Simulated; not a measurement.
# CH7N2OY: a spread of methods and bases

Aim: run CH7N2OY under a spread of inputs, and see what each costs and gives.

Method: the settings change from run to run; program: unnamed code, Gaussian basis.

## (1) The geometry

An earlier PBE0-D4 in a triple-zeta def2 set relaxation fixed the geometry. Y takes a core potential in def2 sets; no spin-orbit term is included.

12 atoms, charge 0, spin multiplicity 1.

Atoms are counted from 1 here; the program's logs count them from 0.

Bond lengths: C1–O2 1.384 Å, C1–H6 1.099 Å, C1–H7 1.099 Å, C1–H8 1.098 Å, O2–Y3 2.027 Å, Y3–N4 2.157 Å, Y3–N5 2.157 Å, N4–H9 1.014 Å, N4–H10 1.013 Å, N5–H11 1.014 Å, N5–H12 1.013 Å. Angles: O2–C1–H6 111.6°, O2–C1–H7 111.5°, O2–C1–H8 111.4°, H6–C1–H7 107.5°, H6–C1–H8 107.4°, H7–C1–H8 107.3°, C1–O2–Y3 179.6°, O2–Y3–N4 120.7°, O2–Y3–N5 120.6°, N4–Y3–N5 118.7°, Y3–N4–H9 126.7°, Y3–N4–H10 127.5°, H9–N4–H10 105.8°, Y3–N5–H11 126.7°, Y3–N5–H12 127.4°, H11–N5–H12 105.8°.

## (2) revPBE0/def2-TZVPP

in.yaml

```yaml
crystal:
  periodic: [false, false, false]
  atoms:
    - {symbol: C, position_ang: [-1.349078, -0.754767, 2.163953]}
    - {symbol: O, position_ang: [-0.646073, -0.367736, 1.036341]}
    - {symbol: Y, position_ang: [0.381853, 0.212471, -0.611689]}
    - {symbol: N, position_ang: [1.509808, 2.051457, -0.616539]}
    - {symbol: N, position_ang: [0.367242, -0.998809, -2.396541]}
    - {symbol: H, position_ang: [-1.540186, 0.095593, 2.832770]}
    - {symbol: H, position_ang: [-2.321569, -1.193039, 1.901410]}
    - {symbol: H, position_ang: [-0.796311, -1.508144, 2.741217]}
    - {symbol: H, position_ang: [2.053713, 2.426405, -1.385574]}
    - {symbol: H, position_ang: [1.608802, 2.715864, 0.141867]}
    - {symbol: H, position_ang: [0.844723, -0.799808, -3.268431]}
    - {symbol: H, position_ang: [-0.112944, -1.879507, -2.538793]}
basis:
  gaussian: {orbitals: def2-TZVPP}
hamiltonian: {xc: {name: revPBE0}}
output: {forces: true}
```

Command:

```console
> dft run in.yaml --threads 4 --pin off --events-out ev --progress --plain --max-ram 10444MiB
```

The program printed (excerpt; [...] marks lines left out):

```text
Functional definition: revPBE0
  name "revPBE0"
  cite "Zhang & Yang, Phys. Rev. Lett. 80, 890 (1998) doi:10.1103/PhysRevLett.80.890"
  cite "Adamo & Barone, J. Chem. Phys. 110, 6158 (1999) doi:10.1063/1.478522"
  cite "Perdew, Burke & Ernzerhof, Phys. Rev. Lett. 77, 3865 (1996) doi:10.1103/PhysRevLett.77.3865"
[...]
1421 factors; their error is unknown
[...]
mean field -7224.46786741 eV, -265.4942972072 hartree, gradient 3.1e-5 eV, S^2 0.000000; 0 other end points of the search recorded, 0 dependent functions left out
[...]
reference -7224.46793463 eV, -265.4942996773 hartree; 23, 23 occupied and 255, 255 virtual orbitals, 1421 factors
Total energy: -7224.46793463 eV, -265.4942996773 hartree
Atom 0 at    -1.349078    -0.754767     2.163953 Å, force    -0.067169    -0.036383     0.105848 eV/Å
Atom 1 at    -0.646073    -0.367736     1.036341 Å, force     0.047608     0.025061    -0.074080 eV/Å
Atom 2 at     0.381853     0.212471    -0.611689 Å, force     0.000227     0.001657    -0.001400 eV/Å
Atom 3 at     1.509808     2.051457    -0.616539 Å, force     0.027832     0.045511     0.003272 eV/Å
Atom 4 at     0.367242    -0.998809    -2.396541 Å, force    -0.002465    -0.033906    -0.042941 eV/Å
Atom 5 at    -1.540186     0.095593     2.832770 Å, force    -0.005036    -0.001590     0.008586 eV/Å
Atom 6 at    -2.321569    -1.193039     1.901410 Å, force    -0.006090    -0.003013     0.007486 eV/Å
Atom 7 at    -0.796311    -1.508144     2.741217 Å, force    -0.003916    -0.003851     0.008963 eV/Å
Atom 8 at     2.053713     2.426405    -1.385574 Å, force    -0.003915     0.010255     0.023681 eV/Å
Atom 9 at     1.608802     2.715864     0.141867 Å, force     0.012118     0.003937    -0.024727 eV/Å
Atom 10 at     0.844723    -0.799808    -3.268431 Å, force    -0.015006    -0.020236     0.005835 eV/Å
Atom 11 at    -0.112944    -1.879507    -2.538793 Å, force     0.015813     0.012558    -0.020523 eV/Å
Dipole moment:     0.022327     0.011758    -0.031744 e Å
```

It took 5.5 s on 4 threads of Arm Neoverse V1, shared host; peak memory 0.73 GiB.

Largest force 0.131 eV/Å, dipole 0.19 D.

## (3) wB97X/def2-mTZVPP

Options: atoms shaken by 0.08 Å.

in.yaml

```yaml
crystal:
  periodic: [false, false, false]
  atoms:
    - {symbol: C, position_ang: [-1.433476, -0.628870, 2.208179]}
    - {symbol: O, position_ang: [-0.681596, -0.453589, 1.120032]}
    - {symbol: Y, position_ang: [0.524486, 0.167734, -0.485728]}
    - {symbol: N, position_ang: [1.402777, 2.070739, -0.660725]}
    - {symbol: N, position_ang: [0.362152, -0.989013, -2.319671]}
    - {symbol: H, position_ang: [-1.508342, 0.063828, 2.928950]}
    - {symbol: H, position_ang: [-2.444231, -1.243092, 1.870695]}
    - {symbol: H, position_ang: [-0.745212, -1.420287, 2.809082]}
    - {symbol: H, position_ang: [2.094329, 2.346295, -1.499416]}
    - {symbol: H, position_ang: [1.612604, 2.701119, 0.146851]}
    - {symbol: H, position_ang: [0.731913, -0.964710, -3.320450]}
    - {symbol: H, position_ang: [-0.087312, -1.905831, -2.462271]}
basis:
  gaussian: {orbitals: def2-mTZVPP}
hamiltonian: {xc: {name: wB97X}}
```

Same command.

The program printed (excerpt; [...] marks lines left out):

```text
Functional definition: wB97X
  name "wB97X"
  cite "Chai & Head-Gordon, J. Chem. Phys. 128, 084106 (2008) doi:10.1063/1.2834918"
  cite "Becke, J. Chem. Phys. 107, 8554 (1997) doi:10.1063/1.475007"
[...]
  # The coefficients of nought are those of the uniform gas.
[...]
      + exact_x_lr(omega)
[...]
      + integral(e_c_pw_opposite_spin*poly(b97_u_opposite, 1, cos1, cos2, cos3, cos4))
1413 factors; their error is unknown
405 factors; integrals over basis functions are off by at most 2.4e-5 eV
[...]
mean field -7223.50981927 eV, -265.4590895873 hartree, gradient 6.0e-5 eV, S^2 0.000000; 0 other end points of the search recorded, 0 dependent functions left out
reference -7223.50975992 eV, -265.4590874062 hartree; 23, 23 occupied and 136, 136 virtual orbitals, 1413 factors
Total energy: -7223.50975992 eV, -265.4590874062 hartree
```

Run time: 5.5 s. Hardware: 4 threads of Arm Neoverse V1, shared host.

## (4) BLYP/def2-SVPD

Options: multiplicity 3.

in.yaml

```yaml
crystal:
  periodic: [false, false, false]
  atoms:
    - {symbol: C, position_ang: [-1.349078, -0.754767, 2.163953]}
    - {symbol: O, position_ang: [-0.646073, -0.367736, 1.036341]}
    - {symbol: Y, position_ang: [0.381853, 0.212471, -0.611689]}
    - {symbol: N, position_ang: [1.509808, 2.051457, -0.616539]}
    - {symbol: N, position_ang: [0.367242, -0.998809, -2.396541]}
    - {symbol: H, position_ang: [-1.540186, 0.095593, 2.832770]}
    - {symbol: H, position_ang: [-2.321569, -1.193039, 1.901410]}
    - {symbol: H, position_ang: [-0.796311, -1.508144, 2.741217]}
    - {symbol: H, position_ang: [2.053713, 2.426405, -1.385574]}
    - {symbol: H, position_ang: [1.608802, 2.715864, 0.141867]}
    - {symbol: H, position_ang: [0.844723, -0.799808, -3.268431]}
    - {symbol: H, position_ang: [-0.112944, -1.879507, -2.538793]}
basis:
  gaussian: {orbitals: def2-SVPD}
magnetization: {spin_polarized: true, initial_magnetization: 2}
hamiltonian: {xc: {name: BLYP}}
output: {forces: true}
```

The command is unchanged.

The program printed (excerpt; [...] marks lines left out):

```text
Functional definition: BLYP
  name "BLYP"
  cite "Becke, Phys. Rev. A 38, 3098 (1988) doi:10.1103/PhysRevA.38.3098"
  cite "Lee, Yang & Parr, Phys. Rev. B 37, 785 (1988) doi:10.1103/PhysRevB.37.785"
[...]
1447 factors; their error is unknown
[...]
mean field -7214.06664062 eV, -265.1120591727 hartree, gradient 4.8e-6 eV, S^2 2.004009; 6 other end points of the search recorded, 0 dependent functions left out
[...]
reference -7214.06711774 eV, -265.1120767067 hartree; 24, 22 occupied and 149, 151 virtual orbitals, 1447 factors
Total energy: -7214.06711774 eV, -265.1120767067 hartree
Atom 0 at    -1.349078    -0.754767     2.163953 Å, force    -0.136138     0.192600    -0.001747 eV/Å
Atom 1 at    -0.646073    -0.367736     1.036341 Å, force    -0.237029    -0.204177     0.436653 eV/Å
Atom 2 at     0.381853     0.212471    -0.611689 Å, force    -0.347627    -0.195694     0.562587 eV/Å
Atom 3 at     1.509808     2.051457    -0.616539 Å, force     0.455611     0.767069     0.036715 eV/Å
Atom 4 at     0.367242    -0.998809    -2.396541 Å, force    -0.029991    -0.530429    -0.720506 eV/Å
Atom 5 at    -1.540186     0.095593     2.832770 Å, force    -0.047366     0.377238     0.326268 eV/Å
Atom 6 at    -2.321569    -1.193039     1.901410 Å, force    -0.427691    -0.269185    -0.142584 eV/Å
Atom 7 at    -0.796311    -1.508144     2.741217 Å, force     0.305748    -0.399092     0.248467 eV/Å
Atom 8 at     2.053713     2.426405    -1.385574 Å, force     0.402492     0.290866    -0.553565 eV/Å
Atom 9 at     1.608802     2.715864     0.141867 Å, force     0.076168     0.497665     0.564706 eV/Å
Atom 10 at     0.844723    -0.799808    -3.268431 Å, force     0.342305     0.130614    -0.647642 eV/Å
Atom 11 at    -0.112944    -1.879507    -2.538793 Å, force    -0.356482    -0.657475    -0.109352 eV/Å
Dipole moment:     0.127779     0.066211    -0.199800 e Å
```

Wall time 27 s (4 threads of Arm Neoverse V1, shared host).

Largest force 0.895 eV/Å, dipole 1.18 D, ⟨S²⟩ 2.004.

## (5) revPBE/def2-TZVPD

Edit in.yaml of step 4 so:

```diff
@@ -16,5 +16,4 @@
 basis:
-  gaussian: {orbitals: def2-SVPD}
-magnetization: {spin_polarized: true, initial_magnetization: 2}
-hamiltonian: {xc: {name: BLYP}}
+  gaussian: {orbitals: def2-TZVPD}
+hamiltonian: {xc: {name: revPBE}}
 output: {forces: true}
```

Launched as before.

The program printed (excerpt; [...] marks lines left out):

```text
Functional definition: revPBE
  name "revPBE"
  cite "Zhang & Yang, Phys. Rev. Lett. 80, 890 (1998) doi:10.1103/PhysRevLett.80.890"
  cite "Perdew, Burke & Ernzerhof, Phys. Rev. Lett. 77, 3865 (1996) doi:10.1103/PhysRevLett.77.3865"
[...]
1409 factors; their error is unknown
[...]
mean field -7226.03709130 eV, -265.5519651213 hartree, gradient 5.0e-5 eV, S^2 0.000000; 0 other end points of the search recorded, 0 dependent functions left out
[...]
reference -7226.03718061 eV, -265.5519684033 hartree; 23, 23 occupied and 231, 231 virtual orbitals, 1409 factors
Total energy: -7226.03718061 eV, -265.5519684033 hartree
Atom 0 at    -1.349078    -0.754767     2.163953 Å, force    -0.197176    -0.100997     0.309534 eV/Å
Atom 1 at    -0.646073    -0.367736     1.036341 Å, force     0.189465     0.094943    -0.298542 eV/Å
Atom 2 at     0.381853     0.212471    -0.611689 Å, force     0.047893     0.028727    -0.075648 eV/Å
Atom 3 at     1.509808     2.051457    -0.616539 Å, force    -0.112440    -0.173882     0.014688 eV/Å
Atom 4 at     0.367242    -0.998809    -2.396541 Å, force    -0.008444     0.104681     0.177550 eV/Å
Atom 5 at    -1.540186     0.095593     2.832770 Å, force    -0.067260     0.223414     0.209038 eV/Å
Atom 6 at    -2.321569    -1.193039     1.901410 Å, force    -0.279472    -0.129167    -0.047437 eV/Å
Atom 7 at    -0.796311    -1.508144     2.741217 Å, force     0.136286    -0.211993     0.177768 eV/Å
Atom 8 at     2.053713     2.426405    -1.385574 Å, force     0.234017     0.171915    -0.316214 eV/Å
Atom 9 at     1.608802     2.715864     0.141867 Å, force     0.055200     0.294224     0.307097 eV/Å
Atom 10 at     0.844723    -0.799808    -3.268431 Å, force     0.196124     0.070504    -0.375468 eV/Å
Atom 11 at    -0.112944    -1.879507    -2.538793 Å, force    -0.194193    -0.372371    -0.082366 eV/Å
Dipole moment:     0.013515     0.006143    -0.017368 e Å
```

Wall time 3.5 s (4 threads of Arm Neoverse V1, shared host).

Largest force 0.429 eV/Å, dipole 0.11 D.

## (6) wB97/STO-3G

Edit in.yaml of step 5 so:

```diff
@@ -16,4 +16,4 @@
 basis:
-  gaussian: {orbitals: def2-TZVPD}
-hamiltonian: {xc: {name: revPBE}}
+  gaussian: {orbitals: STO-3G}
+hamiltonian: {xc: {name: wB97}}
 output: {forces: true}
```

The command is unchanged.

The program printed (excerpt; [...] marks lines left out):

```text
Functional definition: wB97
  name "wB97"
  cite "Chai & Head-Gordon, J. Chem. Phys. 128, 084106 (2008) doi:10.1063/1.2834918"
  cite "Becke, J. Chem. Phys. 107, 8554 (1997) doi:10.1063/1.475007"
[...]
  # The coefficients of nought are those of the uniform gas.
[...]
      + integral(e_c_pw_opposite_spin*poly(b97_u_opposite, 1, cos1, cos2, cos3, cos4))
698 factors; integrals over basis functions are off by at most 8.8e-5 eV
266 factors; integrals over basis functions are off by at most 3.8e-6 eV
[...]
mean field -95877.29659114 eV, -3523.4256617586 hartree, gradient 7.5e-5 eV, S^2 0.000000; 0 other end points of the search recorded, 0 dependent functions left out
[...]
reference -95877.29658141 eV, -3523.4256614010 hartree; 37, 37 occupied and 17, 17 virtual orbitals, 698 factors
Total energy: -95877.29658141 eV, -3523.4256614010 hartree
[...]
Atom 2 at     0.381853     0.212471    -0.611689 Å, force    -0.506806    -0.288996     0.822498 eV/Å
Atom 3 at     1.509808     2.051457    -0.616539 Å, force    -0.902770    -1.438117     0.049931 eV/Å
Atom 4 at     0.367242    -0.998809    -2.396541 Å, force    -0.019061     0.918531     1.423068 eV/Å
Atom 5 at    -1.540186     0.095593     2.832770 Å, force    -0.115949     0.341088     0.329223 eV/Å
Atom 6 at    -2.321569    -1.193039     1.901410 Å, force    -0.446504    -0.196163    -0.059179 eV/Å
Atom 7 at    -0.796311    -1.508144     2.741217 Å, force     0.204065    -0.336733     0.299312 eV/Å
Atom 8 at     2.053713     2.426405    -1.385574 Å, force     0.903954     0.682788    -1.191976 eV/Å
Atom 9 at     1.608802     2.715864     0.141867 Å, force     0.251761     1.177048     1.153591 eV/Å
Atom 10 at     0.844723    -0.799808    -3.268431 Å, force     0.738213     0.241181    -1.449992 eV/Å
Atom 11 at    -0.112944    -1.879507    -2.538793 Å, force    -0.731417    -1.448211    -0.378406 eV/Å
Dipole moment:    -0.019927    -0.011934     0.035611 e Å
```

It took 2.7 s on 4 threads of Arm Neoverse V1, shared host.

Largest force 2.831 eV/Å, dipole 0.20 D.

## (7) r2SCANh/x2c-TZVPPall

Options: high accuracy.

Edit in.yaml of step 6 so:

```diff
@@ -16,4 +16,5 @@
 basis:
-  gaussian: {orbitals: STO-3G}
-hamiltonian: {xc: {name: wB97}}
+  gaussian: {orbitals: x2c-TZVPPall}
+hamiltonian: {xc: {name: r2SCANh}}
+accuracy: high
 output: {forces: true}
```

Same command.

The program printed (excerpt; [...] marks lines left out):

```text
Functional definition: r2SCANh
  name "r2SCANh"
  cite "Bursch, Neugebauer, Ehlert & Grimme, J. Chem. Phys. 156, 134105 (2022) doi:10.1063/5.0086040"
  cite "Furness, Kaplan, Ning, Perdew & Sun, J. Phys. Chem. Lett. 11, 8208 (2020) doi:10.1021/acs.jpclett.0c02405"
  cite "Furness, Kaplan, Ning, Perdew & Sun, J. Phys. Chem. Lett. 11, 9248 (2020) doi:10.1021/acs.jpclett.0c03077"
  parent r2scan
[...]
5235 factors; integrals over basis functions are off by at most 5.4e-8 eV
[...]
mean field -98295.56247309 eV, -3612.2952937609 hartree, gradient 5.2e-8 eV, S^2 0.000000; 0 other end points of the search recorded, 0 dependent functions left out
[...]
reference -98295.56247508 eV, -3612.2952938339 hartree; 37, 37 occupied and 264, 264 virtual orbitals, 5235 factors
Total energy: -98295.56247508 eV, -3612.2952938339 hartree
Relativity: scalar
[...]
Atom 2 at     0.381853     0.212471    -0.611689 Å, force     0.002291     0.002549    -0.004458 eV/Å
Atom 3 at     1.509808     2.051457    -0.616539 Å, force     0.027988     0.046446     0.004042 eV/Å
Atom 4 at     0.367242    -0.998809    -2.396541 Å, force    -0.003137    -0.034974    -0.043210 eV/Å
Atom 5 at    -1.540186     0.095593     2.832770 Å, force     0.016689    -0.061215    -0.053062 eV/Å
Atom 6 at    -2.321569    -1.193039     1.901410 Å, force     0.074201     0.033454     0.015134 eV/Å
Atom 7 at    -0.796311    -1.508144     2.741217 Å, force    -0.037842     0.056506    -0.046497 eV/Å
Atom 8 at     2.053713     2.426405    -1.385574 Å, force    -0.031621     0.000397     0.076622 eV/Å
Atom 9 at     1.608802     2.715864     0.141867 Å, force     0.015587    -0.026455    -0.078598 eV/Å
Atom 10 at     0.844723    -0.799808    -3.268431 Å, force    -0.048079    -0.044437     0.050474 eV/Å
Atom 11 at    -0.112944    -1.879507    -2.538793 Å, force     0.049842     0.063911    -0.026569 eV/Å
Dipole moment:     0.015539     0.008007    -0.020939 e Å
```

Wall time 51 s (4 threads of Arm Neoverse V1, shared host); peak memory 2.8 GiB.

Largest force 0.235 eV/Å, dipole 0.13 D.

## (8) LC-wPBE/def2-TZVPD

Set apart from the defaults: atoms shaken by 0.08 Å.

in.yaml

```yaml
crystal:
  periodic: [false, false, false]
  atoms:
    - {symbol: C, position_ang: [-1.384227, -0.745825, 1.998763]}
    - {symbol: O, position_ang: [-0.631536, -0.518382, 0.957006]}
    - {symbol: Y, position_ang: [0.454030, 0.151033, -0.540005]}
    - {symbol: N, position_ang: [1.517940, 2.048447, -0.568570]}
    - {symbol: N, position_ang: [0.283724, -0.838952, -2.435137]}
    - {symbol: H, position_ang: [-1.636695, 0.143241, 2.832758]}
    - {symbol: H, position_ang: [-2.229494, -1.181453, 1.890501]}
    - {symbol: H, position_ang: [-0.819857, -1.527889, 2.801067]}
    - {symbol: H, position_ang: [2.107449, 2.510503, -1.278527]}
    - {symbol: H, position_ang: [1.632808, 2.781498, 0.100959]}
    - {symbol: H, position_ang: [0.736436, -0.709276, -3.295973]}
    - {symbol: H, position_ang: [-0.079300, -1.927865, -2.641567]}
basis:
  gaussian: {orbitals: def2-TZVPD}
hamiltonian: {xc: {name: LC-wPBE}}
```

Same command.

The program printed (excerpt; [...] marks lines left out):

```text
Functional definition: LC-wPBE
  name "LC-wPBE"
  cite "Vydrov & Scuseria, J. Chem. Phys. 125, 234109 (2006) doi:10.1063/1.2409292"
  cite "Heyd & Scuseria, J. Chem. Phys. 120, 7274 (2004) doi:10.1063/1.1668634"
  cite "Ernzerhof & Perdew, J. Chem. Phys. 109, 3313 (1998) doi:10.1063/1.476928"
  cite "Perdew, Burke & Ernzerhof, Phys. Rev. Lett. 77, 3865 (1996) doi:10.1103/PhysRevLett.77.3865"
  parent pbe
[...]
1409 factors; their error is unknown
686 factors; integrals over basis functions are off by at most 2.6e-5 eV
[...]
mean field -7222.09294937 eV, -265.4070205789 hartree, gradient 2.4e-5 eV, S^2 0.000000; 0 other end points of the search recorded, 0 dependent functions left out
reference -7222.09294938 eV, -265.4070205793 hartree; 23, 23 occupied and 231, 231 virtual orbitals, 1409 factors
Total energy: -7222.09294938 eV, -265.4070205793 hartree
```

Wall time 3.6 s (4 threads of Arm Neoverse V1, shared host).

## (9) B2GP-PLYP/x2c-TZVPPall

Set apart from the defaults: atoms shaken by 0.15 Å.

in.yaml

```yaml
crystal:
  periodic: [false, false, false]
  atoms:
    - {symbol: C, position_ang: [-1.474152, -0.860697, 2.181770]}
    - {symbol: O, position_ang: [-0.373467, -0.312327, 1.082746]}
    - {symbol: Y, position_ang: [0.333662, 0.372639, -0.494072]}
    - {symbol: N, position_ang: [1.714656, 2.184058, -0.580871]}
    - {symbol: N, position_ang: [0.245106, -0.988355, -2.372149]}
    - {symbol: H, position_ang: [-1.625485, 0.014615, 2.687077]}
    - {symbol: H, position_ang: [-2.301078, -1.206433, 1.823525]}
    - {symbol: H, position_ang: [-0.683681, -1.630747, 2.574513]}
    - {symbol: H, position_ang: [2.035232, 2.724168, -1.057793]}
    - {symbol: H, position_ang: [1.843212, 2.895533, 0.213246]}
    - {symbol: H, position_ang: [0.676888, -0.703554, -3.258443]}
    - {symbol: H, position_ang: [-0.070349, -2.041961, -2.496359]}
basis:
  gaussian: {orbitals: x2c-TZVPPall}
hamiltonian: {xc: {name: B2GP-PLYP}}
```

Launched as before.

The program printed (excerpt; [...] marks lines left out):

```text
Functional definition: B2GP-PLYP
  name "B2GP-PLYP"
  cite "Karton, Tarnopolsky, Lamère, Schatz & Martin, J. Phys. Chem. A 112, 12868 (2008) doi:10.1021/jp801805p"
  cite "Becke, Phys. Rev. A 38, 3098 (1988) doi:10.1103/PhysRevA.38.3098"
  cite "Lee, Yang & Parr, Phys. Rev. B 37, 785 (1988) doi:10.1103/PhysRevB.37.785"
[...]
1854 factors; integrals over basis functions are off by at most 1.0e-3 eV
[...]
mean field -98259.86035933 eV, -3610.9832652800 hartree, gradient 1.3e-6 eV, S^2 0.000000; 0 other end points of the search recorded, 0 dependent functions left out
18 core orbitals not correlated: weight in the atoms' cores, before any rotation towards them, 1.000 or more for the frozen orbitals, at most 0.000 for the correlated occupied ones
reference -98259.86053050 eV, -3610.9832715704 hartree; 19, 19 occupied and 264, 264 virtual orbitals, 1854 factors
second order -35.60263536 eV of doubles, -0.00000000 eV of singles
Total energy: -98272.67747923 eV, -3611.4542857485 hartree
Relativity: scalar
```

Wall time 12 s (4 threads of Arm Neoverse V1, shared host); peak memory 0.94 GiB.

## (10) All runs side by side

| level | charge | multiplicity | geometry | functions | energy (eV) | time |
| --- | --- | --- | --- | --- | --- | --- |
| revPBE0/def2-TZVPP | 0 | 1 | relaxed | 278 | -7224.468 | 5.5 s |
| wB97X/def2-mTZVPP | 0 | 1 | shaken | 159 | -7223.510 | 5.5 s |
| BLYP/def2-SVPD | 0 | 3 | relaxed | 173 | -7214.067 | 27 s |
| revPBE/def2-TZVPD | 0 | 1 | relaxed | 254 | -7226.037 | 3.5 s |
| wB97/STO-3G | 0 | 1 | relaxed | 54 | -95877.297 | 2.7 s |
| r2SCANh/x2c-TZVPPall | 0 | 1 | relaxed | 301 | -98295.562 | 51 s |
| LC-wPBE/def2-TZVPD | 0 | 1 | shaken | 254 | -7222.093 | 3.6 s |
| B2GP-PLYP/x2c-TZVPPall | 0 | 1 | shaken | 301 | -98272.677 | 12 s |

## (11) Outcome

| quantity | value |
| --- | --- |
| runs | 8 |
| quickest | wB97/STO-3G, 2.7 s |
| slowest | r2SCANh/x2c-TZVPPall, 51 s |
| spread of total energies, same state and geometry | 91071.1 eV |
| dipole, same state and geometry | 0.11 to 0.20 D |

What this shows: r2SCANh/x2c-TZVPPall took 19 times as long as wB97/STO-3G. The jobs differ in tasks and options as well as level. Total energies at one charge and spin differ by 91071 eV between levels, so only differences within one level mean anything. Some of these runs are scalar-relativistic and others not, which shifts the totals of all-electron atoms past neon by several eV an atom and more; core potentials, where a basis has them, take the core out of the total altogether. At the PBE0-D4/def2-TZVP geometry and in the same state, the sound runs without point charges leave forces up to 2.83 eV/Å (wB97/STO-3G).
